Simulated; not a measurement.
Geometry optimisation, DFT PBEsol, scalar-relativistic, plane waves, PAW.

input.yaml

```yaml
crystal:
  lattice:
    - [5.45095, 0.0, 0.0]
    - [0.0, 5.45095, 0.0]
    - [0.0, 0.0, 20.539163]
  atoms:
    - { symbol: Ca, position: [0.0, 0.0, 0.181384] }
    - { symbol: F, position: [0.75, 0.75, 0.1150357] }
    - { symbol: F, position: [0.25, 0.75, 0.1150357] }
    - { symbol: Ca, position: [0.5, 0.5, 0.181384] }
    - { symbol: F, position: [0.25, 0.25, 0.1150357] }
    - { symbol: F, position: [0.75, 0.25, 0.1150357] }
    - { symbol: Ca, position: [0.0, 0.5, 0.0486875] }
    - { symbol: F, position: [0.75, 0.25, 0.2477322] }
    - { symbol: F, position: [0.25, 0.25, 0.2477322] }
    - { symbol: Ca, position: [0.5, 0.0, 0.0486875] }
    - { symbol: F, position: [0.25, 0.75, 0.2477322] }
    - { symbol: F, position: [0.75, 0.75, 0.2477322] }
    - { symbol: Ca, position: [0.0, 0.0, 0.446777] }
    - { symbol: F, position: [0.75, 0.75, 0.3804287] }
    - { symbol: F, position: [0.25, 0.75, 0.3804287] }
    - { symbol: Ca, position: [0.5, 0.5, 0.446777] }
    - { symbol: F, position: [0.25, 0.25, 0.3804287] }
    - { symbol: F, position: [0.75, 0.25, 0.3804287] }
    - { symbol: Ca, position: [0.0, 0.5, 0.3140805] }
    - { symbol: F, position: [0.75, 0.25, 0.5131252] }
    - { symbol: F, position: [0.25, 0.25, 0.5131252] }
    - { symbol: Ca, position: [0.5, 0.0, 0.3140805] }
    - { symbol: F, position: [0.25, 0.75, 0.5131252] }
    - { symbol: F, position: [0.75, 0.75, 0.5131252] }
    - { symbol: C, position: [0.9222927, 0.4064085, 0.549154], spin: 1.0 }
    - { symbol: F, position: [0.8459371, 0.1746695, 0.5588671] }
    - { symbol: F, position: [1.1611564, 0.4561542, 0.5588671] }
    - { symbol: F, position: [0.7597844, 0.588402, 0.5588671] }
magnetization:
  spin_polarized: true
basis:
  ecutwfc: 420.0
kpoints:
  mp_grid: { grid: [2, 2, 1] }
hamiltonian:
  xc: pbesol
  pseudopotentials: { kind: paw, paw: { folder: soft_1 } }
scf:
  occupations: { method: fermi_dirac, width: 0.05 }
  lower_state_search: "off"
relax:
  f_tol: 0.03
  max_steps: 60
  adjacent_minimum: "off"
  constraints: [{ sites: [1, 2, 4, 5, 6, 9] }]
```

Run as:

```bash
$ dft run input.yaml --threads 4 --pin off --max-ram 10240MiB --backend cpu --events-out ev --progress --plain --runs-dir out
```

Where does it end, and by what steps?

It converged. The force dipped under the threshold on the way, but the program's further checks kept it going. Limits of this set-up: coarse k mesh, slab without dipole correction, PAW files made for another functional. After 56 steps the energy has fallen by 35.358 eV; F26 moved furthest, 4.37 Å. The start is strongly strained (largest force component 38 eV/Å), so its close contacts needn't be bonds. Parted: F9–Ca19 (2.36 → 3.75 Å), F11–Ca22 (2.36 → 3.69 Å), Ca13–F17 (2.36 → 4.23 Å), Ca13–F20 (2.36 → 4.90 Å), Ca13–F26 (2.63 → 6.18 Å), F15–Ca16 (2.36 → 3.94 Å). Joined: Ca4–F17 (4.52 → 2.69 Å), Ca19–F23 (4.52 → 2.37 Å).

| step | energy less start (eV) | largest force component (eV/Å) | accepted |
| --- | --- | --- | --- |
| 0 | 0.0000 | 37.777 | yes |
| 2 | -27.7824 | 5.605 | yes |
| 4 | -32.1454 | 3.246 | yes |
| 6 | -33.5425 | 2.422 | yes |
| 8 | -34.2149 | 0.667 | yes |
| 10 | -34.3645 | 0.110 | yes |
| 12 | -34.4219 | 0.047 | yes |
| 14 | -34.4329 | 0.060 | yes |
| 16 | -34.4391 | 0.109 | yes |
| 18 | -34.4490 | 0.064 | yes |
| 20 | -34.4882 | 0.168 | yes |
| 22 | -34.5501 | 0.198 | yes |
| 24 | -34.6940 | 0.182 | yes |
| 26 | -34.9348 | 0.169 | yes |
| 28 | -35.1803 | 0.199 | yes |
| 30 | -35.2748 | 0.303 | yes |
| 32 | -35.3185 | 0.226 | yes |
| 34 | -35.3245 | 0.122 | no |
| 36 | -35.3324 | 0.154 | yes |
| 38 | -35.3386 | 0.181 | yes |
| 40 | -35.3446 | 0.132 | yes |
| 42 | -35.3478 | 0.024 | yes |
| 44 | -35.3495 | 0.059 | yes |
| 46 | -35.3511 | 0.117 | yes |
| 48 | -35.3531 | 0.174 | yes |
| 50 | -35.3547 | 0.109 | yes |
| 52 | -35.3558 | 0.027 | yes |
| 54 | -35.3570 | 0.108 | yes |
| 56 | -35.3583 | 0.016 | yes |

```xyz
28
Lattice="5.4509 0.0000 0.0000 0.0000 5.4509 0.0000 0.0000 0.0000 20.5392" Properties=species:S:1:pos:R:3
Ca 0.010 -0.348 4.112
F 4.088 4.088 2.363
F 1.363 4.088 2.363
Ca 2.757 2.367 4.215
F 1.363 1.363 2.363
F 4.088 1.363 2.363
Ca 0.000 2.725 1.000
F 4.404 1.202 5.330
F 1.987 0.349 4.647
Ca 2.725 0.000 1.000
F 0.803 3.131 4.695
F 3.886 3.952 5.275
Ca -0.076 -0.505 9.318
F 3.848 3.893 7.977
F 0.725 4.843 7.018
Ca 2.839 2.438 9.322
F 2.152 2.083 6.816
F 4.312 1.143 8.215
Ca -0.005 2.681 6.806
F 4.423 2.182 13.304
F 1.909 0.425 9.584
Ca 2.850 -0.020 6.724
F 0.782 2.984 9.022
F 4.037 3.728 10.661
C 4.369 3.380 13.861
F 4.522 3.236 15.197
F 5.346 4.148 13.410
F 3.194 3.944 13.634
```

Time of the run: 5.4 min on 4 threads of AMD EPYC 9R45 96-Core Processor (Zen 5), with other jobs on the host, peak memory 1.9 GiB.
